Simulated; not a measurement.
This session for a relaxation of cell and ions of SnTe, space group F-43m with the program's Python interface holds a mistake.

Interactive session:
```pycon
>>> from pathlib import Path
>>> import dft as az
>>> from ase import Atoms
>>> from ase.io import write
>>> from ase.neighborlist import neighbor_list
>>> import numpy as np
>>> def edges_and_angles(cell):
...     cell = np.asarray(cell)
...     a, b, c = np.linalg.norm(cell, axis=1)
...     cosines = cell[1] @ cell[2] / (b * c), cell[0] @ cell[2] / (a * c), cell[0] @ cell[1] / (a * b)
...     return (a, b, c, *np.degrees(np.arccos(cosines)))
...
>>> structure = (
...     az.Lattice.fcc(7.222292)
...     .space_group(216)
...     .atom("Sn", (0.0, 0.0, 0.0))
...     .atom("Te", (0.25, 0.25, 0.25))
...     .primitive()
... )
>>> [site.symbol for site in structure.resolved().sites]
['Sn', 'Te']
>>> model = (
...     structure.calculation()
...     .pseudopotentials("paw")
...     .functional("pbesol")
...     .kpoints(6, 6, 6)
...     .occupations("fixed")
...     .relax(pressure=5)
...     .density()
...     .potential()
...     .electron_localization_function()
...     .output_files(volumetric_format="npy")
...     .band_table()
... )
>>> steps = []
>>> def collect(event):
...     if event["event"] == "relax_step":
...         steps.append(event["data"])
...
>>> out = model.session().plan().execute(on_event=collect)
DeckWarning: basis.ecutwfc = 420 eV, auto-derived from the records' recommended cutoffs: set by Sn (normal level)
RunWarning: iter 1: σ=0 fill of 15 bands saw a band overlap (occupied 6.4563 eV > unoccupied 6.2290 eV) — on an unconverged iterate often a transient of an unconverged empty band; one that stands at [...]
RunWarning: the bands overlap at the fill by count (15 filled at each k-point of a channel): the highest filled level, 7.024405 eV at k-index 15, stands 0.3203 eV over the lowest empty one, 6.704119 [...]
>>> summary = out.report
>>> summary["n_iterations"], summary["closed_by"]
(6, 'deck_thresholds')
>>> for s in steps:
...     flag = "" if s["accepted"] else "  (rejected)"
...     print("step %2d  E = %.5f eV  largest force component = %.4f eV/A%s" % (s["step"], s["lagrangian_ev"], s["allowed_force_max_ev_ang"], flag))
...
step  1  E = -12851.11143 eV  largest force component = 0.0000 eV/A
step  2  E = -12851.06258 eV  largest force component = 0.0000 eV/A
step  3  E = -12850.94500 eV  largest force component = 0.0000 eV/A
step  4  E = -12850.97718 eV  largest force component = 0.0000 eV/A
step  5  E = -12850.97552 eV  largest force component = 0.0000 eV/A
>>> first, last = steps[0], steps[-1]
>>> symbols = [site.symbol for site in out.lattice.sites]
>>> print(f"energy gained {first['lagrangian_ev'] - last['lagrangian_ev']:.4f} eV in {len(steps) - 1} steps")
energy gained -0.1359 eV in 4 steps
>>> for label, vectors in (("before", first["cell_ang"]), ("after", out.lattice.cell_ang)):
...     print(label, "a b c (A) {:.4f} {:.4f} {:.4f}  angles {:.2f} {:.2f} {:.2f}".format(*edges_and_angles(vectors)), f" V = {abs(np.linalg.det(vectors)):.3f} A^3")
...
before a b c (A) 5.1069 5.1069 5.1069  angles 60.00 60.00 60.00  V = 94.181 A^3
after a b c (A) 4.7887 4.7887 4.7887  angles 60.00 60.00 60.00  V = 77.649 A^3
>>> print("final stress xx yy zz (GPa, compression positive):", np.round(np.diag(summary["stress_gpa"]), 3) + 0.0)
final stress xx yy zz (GPa, compression positive): [4.957 4.957 4.957]
>>> final = Atoms(symbols, positions=last["positions_ang"], cell=out.lattice.cell_ang, pbc=True)
>>> i, j, d = neighbor_list("ijd", final, 4.5)
>>> print("neighbours within 1.2 times the shortest distance of each atom (A)")
neighbours within 1.2 times the shortest distance of each atom (A)
>>> for atom in range(len(final)):
...     near = [m for m in np.argsort(d) if i[m] == atom]
...     shell = [m for m in near if d[m] < 1.2 * d[near[0]]]
...     print(f"{symbols[atom]}{atom} ({len(shell)}):", ", ".join(f"{symbols[j[m]]} {d[m]:.3f}" for m in shell))
...
Sn0 (4): Te 2.932, Te 2.932, Te 2.932, Te 2.932
Te1 (4): Sn 2.932, Sn 2.932, Sn 2.932, Sn 2.932
>>> relaxed = Atoms(symbols, positions=[site.position_ang for site in out.lattice.sites], cell=out.lattice.cell_ang, pbc=True)
>>> write("relaxed.extxyz", relaxed, format="extxyz")
>>> print(f"free energy      {summary['free_energy_ev']:.5f} eV")
free energy      -12850.97552 eV
>>> print(f"per atom         {summary['free_energy_ev'] / len(out.lattice.sites):.5f} eV")
per atom         -6425.48776 eV
>>> print(f"SCF iterations   {summary['n_iterations']}  (converged: {summary['converged']})")
SCF iterations   6  (converged: True)
>>> folder = Path(out.write_results("fields"))
>>> print("densities in e/A^3, potentials in eV, ELF without unit")
densities in e/A^3, potentials in eV, ELF without unit
>>> for name in sorted(p.name for p in folder.glob("*.npy")):
...     field = np.load(folder / name)
...     print(f"{name:16s} {str(field.shape):16s} min {field.min():10.4f}  mean {field.mean():10.4f}  max {field.max():10.4f}")
...
elf.npy          (36, 36, 36)     min     0.0013  mean     0.2689  max     1.0000
rho.npy          (36, 36, 36)     min     0.0069  mean     0.3864  max    17.5144
v_es.npy         (36, 36, 36)     min   -14.7273  mean     6.5304  max   105.1386
v_tot.npy        (36, 36, 36)     min   -31.0853  mean    -2.0154  max    82.8462
>>> gap = None if "band_edges_ev" not in summary else summary["band_edges_ev"][1] - summary["band_edges_ev"][0]
>>> print("gap on the k mesh:", "withheld (metal, or smearing too wide to tell)" if gap is None else f"{gap:.3f} eV")
gap on the k mesh: withheld (metal, or smearing too wide to tell)
>>> print("lowest empty less highest filled band, by band count:", round(summary["gap_by_band_count_ev"], 3), "eV")
lowest empty less highest filled band, by band count: -0.32 eV
```

No error stopped it. What is wrong with the input all the same?

The fault: fixed occupations, though the bands overlap at this level of theory. Mended:

```diff
--- before
+++ after
@@
     .kpoints(6, 6, 6)
-    .occupations("fixed")
+    .occupations("fermi_dirac", width=0.1)
     .relax(pressure=5)
```

Typed at the interpreter:
```pycon
[earlier lines as before]
>>> model = (
...     structure.calculation()
...     .pseudopotentials("paw")
...     .functional("pbesol")
...     .kpoints(6, 6, 6)
...     .occupations("fermi_dirac", width=0.1)
...     .relax(pressure=5)
...     .density()
...     .potential()
...     .electron_localization_function()
...     .output_files(volumetric_format="npy")
...     .band_table()
... )
>>> steps = []
>>> def collect(event):
...     if event["event"] == "relax_step":
...         steps.append(event["data"])
...
>>> out = model.session().plan().execute(on_event=collect)
DeckWarning: basis.ecutwfc = 420 eV, auto-derived from the records' recommended cutoffs: set by Sn (normal level)
>>> summary = out.report
>>> summary["n_iterations"], summary["closed_by"]
(5, 'deck_thresholds')
>>> for s in steps:
...     flag = "" if s["accepted"] else "  (rejected)"
...     print("step %2d  E = %.5f eV  largest force component = %.4f eV/A%s" % (s["step"], s["lagrangian_ev"], s["allowed_force_max_ev_ang"], flag))
...
step  1  E = -12851.11610 eV  largest force component = 0.0000 eV/A
step  2  E = -12851.08164 eV  largest force component = 0.0000 eV/A
step  3  E = -12850.94201 eV  largest force component = 0.0000 eV/A
step  4  E = -12850.98415 eV  largest force component = 0.0000 eV/A
step  5  E = -12850.98247 eV  largest force component = 0.0000 eV/A
step  6  E = -12850.97932 eV  largest force component = 0.0000 eV/A
step  7  E = -12850.97930 eV  largest force component = 0.0000 eV/A
>>> first, last = steps[0], steps[-1]
>>> symbols = [site.symbol for site in out.lattice.sites]
>>> print(f"energy gained {first['lagrangian_ev'] - last['lagrangian_ev']:.4f} eV in {len(steps) - 1} steps")
energy gained -0.1368 eV in 6 steps
>>> for label, vectors in (("before", first["cell_ang"]), ("after", out.lattice.cell_ang)):
...     print(label, "a b c (A) {:.4f} {:.4f} {:.4f}  angles {:.2f} {:.2f} {:.2f}".format(*edges_and_angles(vectors)), f" V = {abs(np.linalg.det(vectors)):.3f} A^3")
...
before a b c (A) 5.1069 5.1069 5.1069  angles 60.00 60.00 60.00  V = 94.181 A^3
after a b c (A) 4.7729 4.7729 4.7729  angles 60.00 60.00 60.00  V = 76.881 A^3
>>> print("final stress xx yy zz (GPa, compression positive):", np.round(np.diag(summary["stress_gpa"]), 3) + 0.0)
final stress xx yy zz (GPa, compression positive): [4.999 4.999 4.999]
>>> final = Atoms(symbols, positions=last["positions_ang"], cell=out.lattice.cell_ang, pbc=True)
>>> i, j, d = neighbor_list("ijd", final, 4.5)
>>> print("neighbours within 1.2 times the shortest distance of each atom (A)")
neighbours within 1.2 times the shortest distance of each atom (A)
>>> for atom in range(len(final)):
...     near = [m for m in np.argsort(d) if i[m] == atom]
...     shell = [m for m in near if d[m] < 1.2 * d[near[0]]]
...     print(f"{symbols[atom]}{atom} ({len(shell)}):", ", ".join(f"{symbols[j[m]]} {d[m]:.3f}" for m in shell))
...
Sn0 (4): Te 2.923, Te 2.923, Te 2.923, Te 2.923
Te1 (4): Sn 2.923, Sn 2.923, Sn 2.923, Sn 2.923
>>> relaxed = Atoms(symbols, positions=[site.position_ang for site in out.lattice.sites], cell=out.lattice.cell_ang, pbc=True)
>>> write("relaxed.extxyz", relaxed, format="extxyz")
>>> print(f"free energy      {summary['free_energy_ev']:.5f} eV")
free energy      -12850.97930 eV
>>> print(f"per atom         {summary['free_energy_ev'] / len(out.lattice.sites):.5f} eV")
per atom         -6425.48965 eV
>>> print(f"SCF iterations   {summary['n_iterations']}  (converged: {summary['converged']})")
SCF iterations   5  (converged: True)
>>> folder = Path(out.write_results("fields"))
>>> print("densities in e/A^3, potentials in eV, ELF without unit")
densities in e/A^3, potentials in eV, ELF without unit
>>> for name in sorted(p.name for p in folder.glob("*.npy")):
...     field = np.load(folder / name)
...     print(f"{name:16s} {str(field.shape):16s} min {field.min():10.4f}  mean {field.mean():10.4f}  max {field.max():10.4f}")
...
elf.npy          (32, 32, 32)     min     0.0012  mean     0.2693  max     1.0000
rho.npy          (32, 32, 32)     min     0.0085  mean     0.3902  max    17.5127
v_es.npy         (32, 32, 32)     min   -14.7012  mean     6.5957  max   105.0788
v_tot.npy        (32, 32, 32)     min   -30.9235  mean    -2.0112  max    82.7813
>>> gap = None if "band_edges_ev" not in summary else summary["band_edges_ev"][1] - summary["band_edges_ev"][0]
>>> print("gap on the k mesh:", "withheld (metal, or smearing too wide to tell)" if gap is None else f"{gap:.3f} eV")
gap on the k mesh: withheld (metal, or smearing too wide to tell)
>>> print("lowest empty less highest filled band, by band count:", round(summary["gap_by_band_count_ev"], 3), "eV")
lowest empty less highest filled band, by band count: -0.342 eV
```

File `relaxed.extxyz` afterwards:
```text
2
Lattice="3.849087345295464e-16 3.374917782394294 3.374917782394294 3.374917782394294 1.608339351660671e-16 3.374917782394294 3.374917782394294 3.374917782394294 -2.0911924206451806e-17" Properties=species:S:1:pos:R:3 pbc="T T T"
Sn      -0.00000000       0.00000000       0.00000000
Te       1.68745889       1.68745889       1.68745889
```

Reading the output:
- Total energies depend on the potentials; only differences at equal settings carry meaning.
- Forces vanish by symmetry, so the ions can't move, and the end may be a saddle.
- Part of the cell is held or a pressure is applied, so the end point needn't be the zero-pressure lattice.
- At a fixed pressure a relaxation lowers the enthalpy F + PV, while F alone can rise.
- For a metal this k-point mesh is coarse: on a finer one energies can move by several to tens of meV an atom and pressures by half a GPa or more, differences at one mesh by less.
- Energies along a relaxation are free energies. Rows at an unchanged volume are solved on a plane-wave basis chosen afresh for that cell, so the energy jumps there and such rows are no steps of the walk.
- A gap by band count of zero or less means overlapping bands, a metal.
- Edges and angles are those of the cell as typed, here a primitive one, not of the conventional cell.
- Symmetry holds the cell in this phase, whether or not it is the stable one at this pressure.
- Grid values close to the nuclei reflect the PAW or pseudopotential construction, not the all-electron fields.
- This cell is a computed structure, which may not be the phase found in nature.
- Levels are Kohn-Sham eigenvalues on this mesh, without spin-orbit coupling.
- Warnings are shown shortened and without file and line.
- Finished in 34 s on 1 thread of Intel(R) Xeon(R) CPU @ 2.80GHz (Skylake/Cascade Lake), on a shared host, peak memory 0.53 GiB.
